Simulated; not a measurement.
# H4C: a trial structure relaxed, part 2 of 4

Where does H4C go from the start given, MgP4 type (P2_1/c, No. 14)?

DFT PBE, scalar-relativistic, plane waves, PAW. Earlier steps stand in the parts before.

## Step 3: A loose first relaxation (candidate A)

Input file input.yaml:

```yaml
crystal:
  lattice:
    - [4.2190331872, 0.0, 0.0]
    - [0.0, 4.1706422544, 0.0]
    - [-0.929425781, 0.0, 6.1023426748]
  atoms:
    - { symbol: H, position: [0.7481, 0.2928, 0.7461] }
    - { symbol: H, position: [0.2519, 0.7928, 0.7539] }
    - { symbol: H, position: [0.2519, 0.7072, 0.2539] }
    - { symbol: H, position: [0.7481, 0.2072, 0.2461] }
    - { symbol: H, position: [0.6036, 0.8904, 0.4013] }
    - { symbol: H, position: [0.3964, 0.3904, 0.0987] }
    - { symbol: H, position: [0.3964, 0.1096, 0.5987] }
    - { symbol: H, position: [0.6036, 0.6096, 0.9013] }
    - { symbol: C, position: [0.0, 0.0, 0.0] }
    - { symbol: C, position: [0.0, 0.5, 0.5] }
basis:
  ecutwfc: 420
kpoints:
  mp_grid: { grid: [4, 4, 4] }
hamiltonian:
  xc: pbe
scf:
  occupations: { method: gaussian, width: 0.1 }
  lower_state_search: "off"
output:
  forces: true
  stress: true
  eigenvalues: true
relax:
  adjacent_minimum: "off"
  f_tol: 0.04
  max_steps: 70
  cell: { stress_tol: 0.4 }
```

Command:

```bash
> dft run input.yaml --threads 1 --pin off --max-ram 2560MiB --backend cpu --events-out ev --progress --plain --runs-dir out
```

Standard output:

```text
Warning: RAYON_NUM_THREADS=1 ignored (pool sized by the plan → 1); use --threads N
Engine: dft, aarch64-unknown-linux-gnu
Pseudopotentials: kind: paw
Pseudopotential: H, paw, valence charge 1, recommended cutoff 420 eV (normal), H.paw
Pseudopotential: C, paw, valence charge 4, recommended cutoff 420 eV (normal), C.paw
Functional definition: PBE
  parameter kappa = 0.804
  parameter beta = 0.06672455060314922
  exchange = pbe_x(kappa = kappa, mu = beta*pi^2/3)
  correlation = pbe_c(beta = beta)
Crystal: 10 atoms, lattice volume = 107.377 Å³
Basis set: ecut = 420 eV, 2087 PW (Γ), exchange–correlation on 60×60×90 points (8 copies of the dense FFT grid, shifted against one another)
Bands: 18, of which v1, the nominal top of the filled ones, is band 8 counted from 1 (7 counted from 0)
Symmetry: 4 space group operations
Space group: P21/c (ITA 14), of the structure as read, at distance tolerance 4.8e-5 Å
k-points: 30 of 64
Non-local potential: H, projectors of the file, l = 0: 2, l = 1: 1
Non-local potential: C, projectors of the file, l = 0: 2, l = 1: 2, l = 2: 1
PAW form: soft (Blöchl's): semilocal exchange-correlation on the pseudo side does not see the compensation charge
PAW one-centre angular grid: H, 110 points (default); XC on 64 Gauss nodes
PAW one-centre angular grid: C, 110 points (default); XC on 64 Gauss nodes
Initial density: superposition of atomic densities (neutral atoms: chi_scale 0, normalization atom), corrected by the library's trained network
Initial wavefunctions: pseudopotential atomic-orbital guess
Functional: x = pbe(κ = 0.804, μ = 0.2195149727645171), c = pbe(β = 0.06672455060314922)
SCF iter   1: F=—  HF=-605.106846 eV  |F-HF|=—  |Δ(HF+E_count)|=         —  Δρ=7.45e-3  dr2=3.43e-2  ethr=1.77e-3  ⟨swp⟩=5.5  Hψ=2449  notcnv=0
preconditioner: auto → Kerker (q_TF=auto, 1.987 Å⁻¹)  [metal: Δε(μ)=0.007 eV  Ē_g=7.656 eV  σ=0.100 eV  W_gap=0.04  n_scr=14 (ndim 8)  ℏωp=14.3 eV  f_vac=0.000  D(μ)=4.00/eV (n_scr^D=34)]
SCF iter   2: F=—  HF=-605.102940 eV  |F-HF|=—  |Δ(HF+E_count)|=   3.91e-3  Δρ=4.08e-3  dr2=1.50e-2  ethr=2.14e-4  ⟨swp⟩=1.0  Hψ=780  notcnv=0  defer=4
SCF iter   3: F=—  HF=-605.102173 eV  |F-HF|=—  |Δ(HF+E_count)|=   7.67e-4  Δρ=6.18e-4  dr2=5.36e-4  ethr=9.38e-5  ⟨swp⟩=1.0  Hψ=480  notcnv=0  defer=4
SCF iter   4: F=—  HF=-605.102292 eV  |F-HF|=—  |Δ(HF+E_count)|=   1.19e-4  Δρ=2.87e-4  dr2=1.28e-4  ethr=3.35e-6  ⟨swp⟩=1.0  Hψ=480  notcnv=0  defer=4
SCF iter   5: F=—  HF=-605.102335 eV  |F-HF|=—  |Δ(HF+E_count)|=   4.25e-5  Δρ=7.31e-5  dr2=7.86e-6  ethr=8.01e-7  ⟨swp⟩=2.0  Hψ=704  notcnv=0  defer=4
SCF iter   6: F=—  HF=-605.102349 eV  |F-HF|=—  |Δ(HF+E_count)|=   1.40e-5  Δρ=1.54e-5  dr2=4.16e-7  ethr=4.91e-8  ⟨swp⟩=2.0  Hψ=726  notcnv=0  defer=4
SCF iter   7: F=-605.102349 eV  HF=-605.102349 eV  |F-HF|=8.40e-9  |Δ(HF+E_count)|=   2.93e-7  Δρ=2.77e-6  dr2=1.42e-8  ethr=6.25e-10  ⟨swp⟩=7.3  Hψ=1844  notcnv=0
SCF 1 converged in 7 iterations: F = -605.102349 eV  dr2 = 1.42e-8
relax step   1: F+E_penalty+E_count = -605.10234890 eV  Δ(F+E_penalty+E_count) = +0.000e0 eV  max|allowed force component| = 1.868e-1 eV/Å  Δτ_max = 0.0000 Å  P = -20.276 GPa  Ω = 107.377 Å³  (7 SCF iters, dr2 threshold 1.00e-7 eV, accepted)
Crystal: 10 atoms, lattice volume = 92.473 Å³
Basis set: ecut = 420 eV, 1807 PW (Γ), exchange–correlation on 60×60×90 points (8 copies of the dense FFT grid, shifted against one another)
Initial density: handed on by an earlier stage of this run
Initial wavefunctions: those handed on with the density
iter 1 solved again at ethr=6.10e-5 eV; its pass at ethr=3.10e-3 eV (dr2=9.76e-3 eV) is discarded
SCF iter   1: F=—  HF=-607.170070 eV  |F-HF|=—  |Δ(HF+E_count)|=         —  Δρ=2.73e-3  dr2=1.22e-2  ethr=6.10e-5  ⟨swp⟩=1.5  Hψ=3381  notcnv=0
eigensolver tolerance schedule calibrated: the retry pair's looser diagonalisation under-reported the residual by θ = 0.20 (0.12/decade); ethr = c·dr2/N_el runs at the constant in force after the calibration composes with the one it found (an armed cap, an earlier calibration), c = 7.3e-2
preconditioner: auto → Kerker (q_TF=auto, 2.037 Å⁻¹)  [metal: Δε(μ)=0.064 eV  Ē_g=8.365 eV  σ=0.100 eV  W_gap=0.33  n_scr=12 (ndim 8)  ℏωp=15.4 eV  f_vac=0.000  D(μ)=2.11/eV (n_scr^D=12)]
SCF iter   2: F=—  HF=-607.169953 eV  |F-HF|=—  |Δ(HF+E_count)|=   1.17e-4  Δρ=1.56e-3  dr2=3.84e-3  ethr=5.58e-5  ⟨swp⟩=1.0  Hψ=540  notcnv=0
SCF iter   3: F=—  HF=-607.170480 eV  |F-HF|=—  |Δ(HF+E_count)|=   5.26e-4  Δρ=3.44e-4  dr2=1.05e-4  ethr=1.76e-5  ⟨swp⟩=2.0  Hψ=777  notcnv=0
SCF iter   4: F=—  HF=-607.170583 eV  |F-HF|=—  |Δ(HF+E_count)|=   1.03e-4  Δρ=4.78e-5  dr2=1.74e-6  ethr=4.80e-7  ⟨swp⟩=2.1  Hψ=768  notcnv=0
iter 5 did not close the SCF: its close was put off for the readings that it lacked (scf_convergence_deferred on its scf_iter line)
SCF iter   5: F=-607.170587 eV  HF=-607.170586 eV  |F-HF|=1.49e-7  |Δ(HF+E_count)|=   3.14e-6  Δρ=9.89e-6  dr2=1.08e-7  ethr=7.95e-9  ⟨swp⟩=2.0  Hψ=783  notcnv=0
SCF iter   6: F=-607.170587 eV  HF=-607.170587 eV  |F-HF|=7.40e-9  |Δ(HF+E_count)|=   1.71e-7  Δρ=2.31e-6  dr2=8.05e-9  ethr=4.96e-10  ⟨swp⟩=1.4  Hψ=1484  notcnv=0
SCF 2 converged in 6 iterations: F = -607.170587 eV  dr2 = 8.05e-9
relax step   2: F+E_penalty+E_count = -607.17058658 eV  Δ(F+E_penalty+E_count) = -2.068e0 eV  max|allowed force component| = 3.573e-1 eV/Å  Δτ_max = 0.0200 Å  P = -23.127 GPa  Ω = 92.473 Å³  energy of the carried Pulay correction = +1.757e-2 eV  (6 SCF iters, dr2 threshold 1.00e-6 eV, accepted)
Crystal: 10 atoms, lattice volume = 79.029 Å³
Basis set: ecut = 420 eV, 1555 PW (Γ), exchange–correlation on 60×60×90 points (8 copies of the dense FFT grid, shifted against one another)
iter 1 solved again at ethr=1.77e-4 eV; its pass at ethr=3.10e-3 eV (dr2=2.84e-2 eV) is discarded
SCF iter   1: F=—  HF=-609.349295 eV  |F-HF|=—  |Δ(HF+E_count)|=         —  Δρ=4.67e-3  dr2=3.17e-2  ethr=1.77e-4  ⟨swp⟩=1.7  Hψ=3356  notcnv=0
preconditioner: auto → none  [insulator: Δε(μ)=0.108 eV  Ē_g=9.226 eV  σ=0.100 eV  W_gap=0.52  n_scr=12 (ndim 8)  ℏωp=16.7 eV  f_vac=0.000  D(μ)=1.25/eV (n_scr^D=6)  ε∞_Penn≈4.3]
SCF iter   2: F=—  HF=-609.346348 eV  |F-HF|=—  |Δ(HF+E_count)|=   2.95e-3  Δρ=1.78e-3  dr2=3.54e-3  ethr=1.77e-4  ⟨swp⟩=1.0  Hψ=540  notcnv=0
SCF iter   3: F=—  HF=-609.346887 eV  |F-HF|=—  |Δ(HF+E_count)|=   5.39e-4  Δρ=3.52e-4  dr2=7.17e-5  ethr=2.22e-5  ⟨swp⟩=1.5  Hψ=641  notcnv=0
SCF iter   4: F=—  HF=-609.346970 eV  |F-HF|=—  |Δ(HF+E_count)|=   8.28e-5  Δρ=2.76e-5  dr2=6.94e-7  ethr=4.48e-7  ⟨swp⟩=2.2  Hψ=766  notcnv=0
iter 5 did not close the SCF: its close was put off for the readings that it lacked (scf_convergence_deferred on its scf_iter line)
SCF iter   5: F=-609.346970 eV  HF=-609.346970 eV  |F-HF|=6.57e-9  |Δ(HF+E_count)|=   3.06e-7  Δρ=3.41e-6  dr2=5.43e-9  ethr=4.34e-9  ⟨swp⟩=2.5  Hψ=773  notcnv=0
SCF iter   6: F=-609.346970 eV  HF=-609.346970 eV  |F-HF|=2.27e-10  |Δ(HF+E_count)|=   8.93e-9  Δρ=6.32e-7  dr2=1.75e-10  ethr=3.39e-11  ⟨swp⟩=1.0  Hψ=1443  notcnv=0
SCF 3 converged in 6 iterations: F = -609.346970 eV  dr2 = 1.75e-10
relax step   3: F+E_penalty+E_count = -609.34696998 eV  Δ(F+E_penalty+E_count) = -2.176e0 eV  max|allowed force component| = 5.699e-1 eV/Å  Δτ_max = 0.0289 Å  P = -25.913 GPa  Ω = 79.029 Å³  energy of the carried Pulay correction = +3.584e-2 eV  (6 SCF iters, dr2 threshold 1.00e-6 eV, accepted)
[... from here on, the SCF cycles and remarks between the steps are left out ...]
relax step   4: F+E_penalty+E_count = -611.63018873 eV  Δ(F+E_penalty+E_count) = -2.283e0 eV  max|allowed force component| = 8.051e-1 eV/Å  Δτ_max = 0.0455 Å  P = -28.066 GPa  Ω = 66.979 Å³  energy of the carried Pulay correction = +5.461e-2 eV  (6 SCF iters, dr2 threshold 1.00e-6 eV, accepted)
relax step   5: F+E_penalty+E_count = -614.01011537 eV  Δ(F+E_penalty+E_count) = -2.380e0 eV  max|allowed force component| = 1.038e0 eV/Å  Δτ_max = 0.0718 Å  P = -28.284 GPa  Ω = 56.314 Å³  energy of the carried Pulay correction = +7.347e-2 eV  (6 SCF iters, dr2 threshold 1.00e-6 eV, accepted)
relax step   6: F+E_penalty+E_count = -616.62655380 eV  Δ(F+E_penalty+E_count) = -2.616e0 eV  max|allowed force component| = 1.620e0 eV/Å  Δτ_max = 0.1400 Å  P = -23.496 GPa  Ω = 47.731 Å³  energy of the carried Pulay correction = +9.040e-2 eV  (6 SCF iters, dr2 threshold 1.00e-6 eV, accepted)
relax step   7: F+E_penalty+E_count = -619.37761568 eV  Δ(F+E_penalty+E_count) = -2.751e0 eV  max|allowed force component| = 2.119e0 eV/Å  Δτ_max = 0.1947 Å  P = -6.736 GPa  Ω = 40.253 Å³  energy of the carried Pulay correction = +1.065e-1 eV  (6 SCF iters, dr2 threshold 1.00e-6 eV, accepted)
relax step   8: F+E_penalty+E_count = -620.71143739 eV  Δ(F+E_penalty+E_count) = -1.334e0 eV  max|allowed force component| = 1.087e0 eV/Å  Δτ_max = 0.1971 Å  P = +21.317 GPa  Ω = 37.056 Å³  energy of the carried Pulay correction = +1.138e-1 eV  (6 SCF iters, dr2 threshold 1.00e-6 eV, accepted)
relax step   9: F+E_penalty+E_count = -621.32602043 eV  Δ(F+E_penalty+E_count) = -6.146e-1 eV  max|allowed force component| = 7.143e-1 eV/Å  Δτ_max = 0.1734 Å  P = +27.744 GPa  Ω = 39.133 Å³  energy of the carried Pulay correction = +1.090e-1 eV  (6 SCF iters, dr2 threshold 1.00e-6 eV, accepted)
relax step  10: F+E_penalty+E_count = -622.02545849 eV  Δ(F+E_penalty+E_count) = -6.994e-1 eV  max|allowed force component| = 3.294e-1 eV/Å  Δτ_max = 0.1673 Å  P = +12.289 GPa  Ω = 43.390 Å³  energy of the carried Pulay correction = +9.960e-2 eV  (6 SCF iters, dr2 threshold 1.00e-6 eV, accepted)
relax step  11: F+E_penalty+E_count = -622.46002089 eV  Δ(F+E_penalty+E_count) = -4.346e-1 eV  max|allowed force component| = 2.509e-1 eV/Å  Δτ_max = 0.1593 Å  P = +6.468 GPa  Ω = 49.354 Å³  energy of the carried Pulay correction = +8.708e-2 eV  (6 SCF iters, dr2 threshold 1.00e-6 eV, accepted)
relax step  12: F+E_penalty+E_count = -622.67889471 eV  Δ(F+E_penalty+E_count) = -2.189e-1 eV  max|allowed force component| = 3.429e-1 eV/Å  Δτ_max = 0.1557 Å  P = -0.205 GPa  Ω = 54.653 Å³  energy of the carried Pulay correction = +7.662e-2 eV  (6 SCF iters, dr2 threshold 1.00e-6 eV, accepted)
relax step  13: F+E_penalty+E_count = -622.84768412 eV  Δ(F+E_penalty+E_count) = -1.688e-1 eV  max|allowed force component| = 3.727e-1 eV/Å  Δτ_max = 0.1375 Å  P = +1.753 GPa  Ω = 59.258 Å³  energy of the carried Pulay correction = +6.804e-2 eV  (6 SCF iters, dr2 threshold 1.00e-6 eV, accepted)
relax step  14: F+E_penalty+E_count = -623.04457013 eV  Δ(F+E_penalty+E_count) = -1.969e-1 eV  max|allowed force component| = 4.019e-1 eV/Å  Δτ_max = 0.2000 Å  P = +0.464 GPa  Ω = 62.936 Å³  energy of the carried Pulay correction = +6.149e-2 eV  (5 SCF iters, dr2 threshold 1.00e-6 eV, accepted)
relax step  15: F+E_penalty+E_count = -623.03421717 eV  Δ(F+E_penalty+E_count) = +1.035e-2 eV  max|allowed force component| = 1.012e0 eV/Å  Δτ_max = 0.1950 Å  P = -7.294 GPa  Ω = 66.336 Å³  energy of the carried Pulay correction = +5.568e-2 eV  (5 SCF iters, dr2 threshold 1.00e-6 eV, rejected (line search))
relax step  16: F+E_penalty+E_count = -623.15865352 eV  Δ(F+E_penalty+E_count) = -1.141e-1 eV  max|allowed force component| = 3.878e-1 eV/Å  Δτ_max = 0.0894 Å  P = +1.270 GPa  Ω = 63.074 Å³  energy of the carried Pulay correction = +6.125e-2 eV  (7 SCF iters, accepted)
relax step  17: F+E_penalty+E_count = -623.22496095 eV  Δ(F+E_penalty+E_count) = -6.631e-2 eV  max|allowed force component| = 1.333e-1 eV/Å  Δτ_max = 0.1000 Å  P = +1.000 GPa  Ω = 62.521 Å³  energy of the carried Pulay correction = +6.222e-2 eV  (4 SCF iters, dr2 threshold 1.00e-6 eV, accepted)
relax step  18: F+E_penalty+E_count = -623.26407107 eV  Δ(F+E_penalty+E_count) = -3.911e-2 eV  max|allowed force component| = 3.087e-2 eV/Å  Δτ_max = 0.0617 Å  P = +0.528 GPa  Ω = 64.359 Å³  energy of the carried Pulay correction = +5.903e-2 eV  (4 SCF iters, dr2 threshold 1.00e-6 eV, accepted)
relax step  19: F+E_penalty+E_count = -623.28561264 eV  Δ(F+E_penalty+E_count) = -2.154e-2 eV  max|allowed force component| = 2.854e-2 eV/Å  Δτ_max = 0.0822 Å  P = +0.265 GPa  Ω = 66.961 Å³  energy of the carried Pulay correction = +5.464e-2 eV  (4 SCF iters, dr2 threshold 1.00e-6 eV, accepted)
relax step  20: F+E_penalty+E_count = -623.29137730 eV  Δ(F+E_penalty+E_count) = -5.765e-3 eV  max|allowed force component| = 1.752e-1 eV/Å  Δτ_max = 0.0899 Å  P = +0.704 GPa  Ω = 69.898 Å³  energy of the carried Pulay correction = +4.983e-2 eV  (4 SCF iters, dr2 threshold 9.54e-7 eV, accepted)
relax step  21: F+E_penalty+E_count = -623.29275613 eV  Δ(F+E_penalty+E_count) = -1.379e-3 eV  max|allowed force component| = 4.884e-2 eV/Å  Δτ_max = 0.0445 Å  P = -0.475 GPa  Ω = 71.104 Å³  energy of the carried Pulay correction = +4.790e-2 eV  (4 SCF iters, dr2 threshold 1.00e-6 eV, accepted)
relax step  22: F+E_penalty+E_count = -623.29424383 eV  Δ(F+E_penalty+E_count) = -1.488e-3 eV  max|allowed force component| = 1.579e-2 eV/Å  Δτ_max = 0.0375 Å  P = +0.066 GPa  Ω = 70.910 Å³  energy of the carried Pulay correction = +4.821e-2 eV  (4 SCF iters, dr2 threshold 9.35e-7 eV, accepted)
Basis set: ecut = 420 eV, 1389 PW (Γ), exchange–correlation on 60×54×54 points (8 copies of the dense FFT grid, shifted against one another)
Initial wavefunctions: pseudopotential atomic-orbital guess (no wavefunctions were taken with the density)
iter 1 solved again at ethr=2.94e-7 eV; its pass at ethr=3.10e-3 eV (dr2=4.71e-5 eV) is discarded
SCF iter   1: F=—  HF=-623.278750 eV  |F-HF|=—  |Δ(HF+E_count)|=         —  Δρ=7.15e-4  dr2=3.32e-5  ethr=2.94e-7  ⟨swp⟩=3.0  Hψ=3891  notcnv=0
preconditioner: auto → LDOS  [insulator: Δε(μ)=0.277 eV  Ē_g=14.889 eV  σ=0.100 eV  W_gap=0.76  n_scr=12 (ndim 8)  ℏωp=17.6 eV  f_vac=0.125  D(μ)=1.89/eV (n_scr^D=14)  ε∞_Penn≈2.4  β→1.0]
SCF iter   2: F=—  HF=-623.279602 eV  |F-HF|=—  |Δ(HF+E_count)|=   8.52e-4  Δρ=2.91e-5  dr2=2.34e-7  ethr=2.08e-7  ⟨swp⟩=2.0  Hψ=779  notcnv=0
SCF iter   3: F=—  HF=-623.279604 eV  |F-HF|=—  |Δ(HF+E_count)|=   2.14e-6  Δρ=4.95e-6  dr2=9.10e-9  ethr=4.00e-11  ⟨swp⟩=7.3  Hψ=2548  notcnv=0
SCF iter   4: F=-623.279604 eV  HF=-623.279604 eV  |F-HF|=6.14e-11  |Δ(HF+E_count)|=   4.14e-9  Δρ=6.95e-7  dr2=2.74e-10  ethr=4.00e-11  ⟨swp⟩=4.0  Hψ=1356  notcnv=0
SCF 23 converged in 4 iterations: F = -623.279604 eV  dr2 = 2.74e-10
relax step  23: F+E_penalty+E_count = -623.27960412 eV  Δ(F+E_penalty+E_count) = +1.464e-2 eV  max|allowed force component| = 1.581e-2 eV/Å  Δτ_max = 0.0000 Å  P = -0.054 GPa  Ω = 70.910 Å³  stress off target by 1.89e-1 GPa  SCF on the basis re-selected at this cell (its energy is not comparable with the rows above)  (4 SCF iters)
basis re-selected at this cell: Δ(F+E_penalty+E_count) = +1.464e-2 eV, ΔP = -0.120 GPa vs the last step (what re-selecting the basis moved, of the pressure what is left beyond the Pulay correction that the steps carried, after the strain that the cell walked since its last selection, with what the two solves' SCF thresholds leave and, on support functions, any second-order correction that the steps lacked; it is no measure of the basis error at this ecutwfc). The dense FFT grid was sized anew with the basis: this SCF ran on 30×27×27 points, the steps before it on 30×30×45, so part of this shift can come from that change (see relax.cell in the input reference). This SCF's stress stands 1.89e-1 GPa from its target on what of the cell is left free (relax.cell.stress_tol is 4.00e-1 GPa) and its largest allowed force component is 1.58e-2 eV/Å (relax.f_tol is 4.00e-2 eV/Å): within both
SCF converged after 4 iterations
Free energy (F): -623.279604 eV
Harris-Foulkes:  -623.279604 eV  (|F-HF|=6.14e-11)
Internal energy: -623.270144 eV  (E = F + TS)
E sigma→0 (E₀):  -623.274874 eV
Entropy (-TS):   -0.009460 eV (-0.946 meV/atom)
Fermi energy:    2.170899 eV
--- Per-component energies (eV) ---
  E_band       = -97.284281
  E_kinetic    = 286.904752
  E_local      = -612.039257  (includes V_loc(G=0)·N_el)
  E_nonlocal   = 65.332117
  E_hartree    = 195.255022
  E_xc         = -166.511458
  E_vxc        = -210.062995  (∫ρ·V_xc dr)
  E_paw        = -202.166366  (= ΣΔE_a)
  E_vpaw       = -17.919443  (= ΣTr[D̂ρ^β])
  E_aug_tail   = -0.009213  (compensation charges beyond the density's cutoff)
  E_ewald      = -190.035742
  E_smearing   = -0.009460  (= −TS)
  E_closure    = -0.000000  (closes the sum)
  Σ components = -623.279604   (vs F -623.279604, Δ=0.00e0)
--- Forces (eV/Å), atoms counted from 1 ---
  atom   1  H     -0.01580703     0.01200207    -0.00883644
  atom   2  H      0.01580703     0.01200207     0.00883644
  atom   3  H      0.01580703    -0.01200207     0.00883644
  atom   4  H     -0.01580703    -0.01200207    -0.00883644
  atom   5  H      0.00496824    -0.00114889    -0.00246159
  atom   6  H     -0.00496824    -0.00114889     0.00246159
  atom   7  H     -0.00496824     0.00114889     0.00246159
  atom   8  H      0.00496824     0.00114889    -0.00246159
  atom   9  C      0.00000000     0.00000000     0.00000000
  atom  10  C     -0.00000000     0.00000000     0.00000000
  max |Σ_I F_I| component: 3.25e-18 eV/Å
--- Stress (GPa, compression-positive) ---
       -0.119110      -0.000000       0.103549
       -0.000000      -0.005584       0.000000
        0.103549       0.000000      -0.036181
  P = ⅓ Tr σ = -0.0536 GPa (-0.536 kbar)
--- Band table (eV; the first three rows and the last of 30) ---
  k-point 0: bands = ["-14.1155", "-10.1883", "-6.7287", "-5.7240", "-5.7036", "-5.4462", "0.5360", "1.7798", "1.7801", "3.0904", "5.5509", "5.8767", "6.8086", "11.7997", "11.8058", "11.8427", "11.8738", "12.3925"]
  k-point 1: bands = ["-13.7236", "-11.1078", "-6.5430", "-5.6335", "-5.1819", "-4.7631", "-1.0959", "-0.6099", "1.7838", "4.8790", "6.7132", "7.4645", "7.9245", "11.1044", "11.7672", "11.9493", "12.2875", "12.5390"]
  k-point 2: bands = ["-12.6197", "-12.6197", "-6.0896", "-6.0896", "-3.6302", "-3.6302", "-2.8393", "-2.8393", "3.0537", "3.0537", "9.5481", "9.5481", "10.9460", "10.9460", "11.2701", "11.2701", "13.3012", "13.3012"]
  k-point 29: bands = ["-12.0782", "-12.0782", "-6.6958", "-6.6958", "-6.6186", "-6.6186", "2.4630", "2.4630", "4.0673", "4.0673", "5.4493", "5.4493", "8.4048", "8.4048", "10.5292", "10.5292", "13.2481", "13.2481"]
--- Relaxed structure (22 steps of the walk, 21 accepted, 1 SCFs on fresh bases) ---
  F+E_penalty+E_count = -623.27960412 eV   max|allowed force component| = 1.581e-2 eV/Å   (the final SCF, on the basis selected at the relaxed cell)
  cell:  # Å, volume = 70.9101 Å³
    - [4.384895365557507, 0.0, 0.3438814469302847]
    - [0.0, 4.013434336033318, 0.0]
    - [-0.4685794786018123, 0.0, 3.9925782456253156]
  atoms:
    - { symbol: H, position: [1.0012980718213373, 0.24895036459646527, 0.750535004122127] }
    - { symbol: H, position: [-0.0012980718213373155, 0.748950364596465, 0.7494649958778731] }
    - { symbol: H, position: [-0.0012980718213373675, 0.7510496354035349, 0.249464995877873] }
    - { symbol: H, position: [1.0012980718213376, 0.25104963540353475, 0.2505350041221271] }
    - { symbol: H, position: [0.7484712008766528, 0.4984802695061784, 0.489826773243952] }
    - { symbol: H, position: [0.25152879912334725, -0.0015197304938216825, 0.01017322675604803] }
    - { symbol: H, position: [0.2515287991233473, 0.5015197304938216, 0.5101732267560481] }
    - { symbol: H, position: [0.7484712008766525, 1.0015197304938215, 0.9898267732439521] }
    - { symbol: C, position: [6.454037758357247e-19, 4.679288683691393e-19, 2.7005813832504556e-19] }
    - { symbol: C, position: [0.0, 0.5, 0.5] }
```

Run time: 61 s. Hardware: 1 thread of Arm Neoverse V2, shared host; peak memory 0.36 GiB.

The steps of the relaxation:

```csv
step,energy from step 1 (eV/cell),largest force component (eV/Å),pressure (GPa),volume (Å³)
1,0.0000,0.1868,-20.28,107.38
2,-2.0682,0.3573,-23.13,92.47
3,-4.2446,0.5699,-25.91,79.03
4,-6.5278,0.8051,-28.07,66.98
5,-8.9078,1.0384,-28.28,56.31
6,-11.5242,1.6200,-23.50,47.73
7,-14.2753,2.1190,-6.74,40.25
8,-15.6091,1.0872,21.32,37.06
9,-16.2237,0.7143,27.74,39.13
10,-16.9231,0.3294,12.29,43.39
11,-17.3577,0.2509,6.47,49.35
12,-17.5765,0.3429,-0.20,54.65
13,-17.7453,0.3727,1.75,59.26
14,-17.9422,0.4019,0.46,62.94
15,-17.9319,1.0118,-7.29,66.34
16,-18.0563,0.3878,1.27,63.07
17,-18.1226,0.1333,1.00,62.52
18,-18.1617,0.0309,0.53,64.36
19,-18.1833,0.0285,0.27,66.96
20,-18.1890,0.1752,0.70,69.90
21,-18.1904,0.0488,-0.48,71.10
22,-18.1919,0.0158,0.07,70.91
23,-18.1773,0.0158,-0.05,70.91
```

Step 1 is the start. Step 23 repeats the geometry before it on a plane-wave basis chosen anew for that cell, so its energy need not be comparable with the rows above. Step 15 was tried and not accepted.

|  | before | after | change |
| --- | --- | --- | --- |
| a (Å) | 4.219 | 4.398 | +4.3 % |
| b (Å) | 4.171 | 4.013 | -3.8 % |
| c (Å) | 6.173 | 4.020 | -34.9 % |
| β (°) | 98.66 | 92.21 | -6.5 % |
| volume (Å³/atom) | 10.74 | 7.09 | -34.0 % |
| shortest distance (Å) | 1.791 | 1.106 | -38.3 % |
| space group (0.01 Å) | P2_1/c | P2_1/c | same |

Forces and stress were held to the start's 4 operations: a distortion of lower symmetry was not tested.

(Continued in part 3 of 4.)
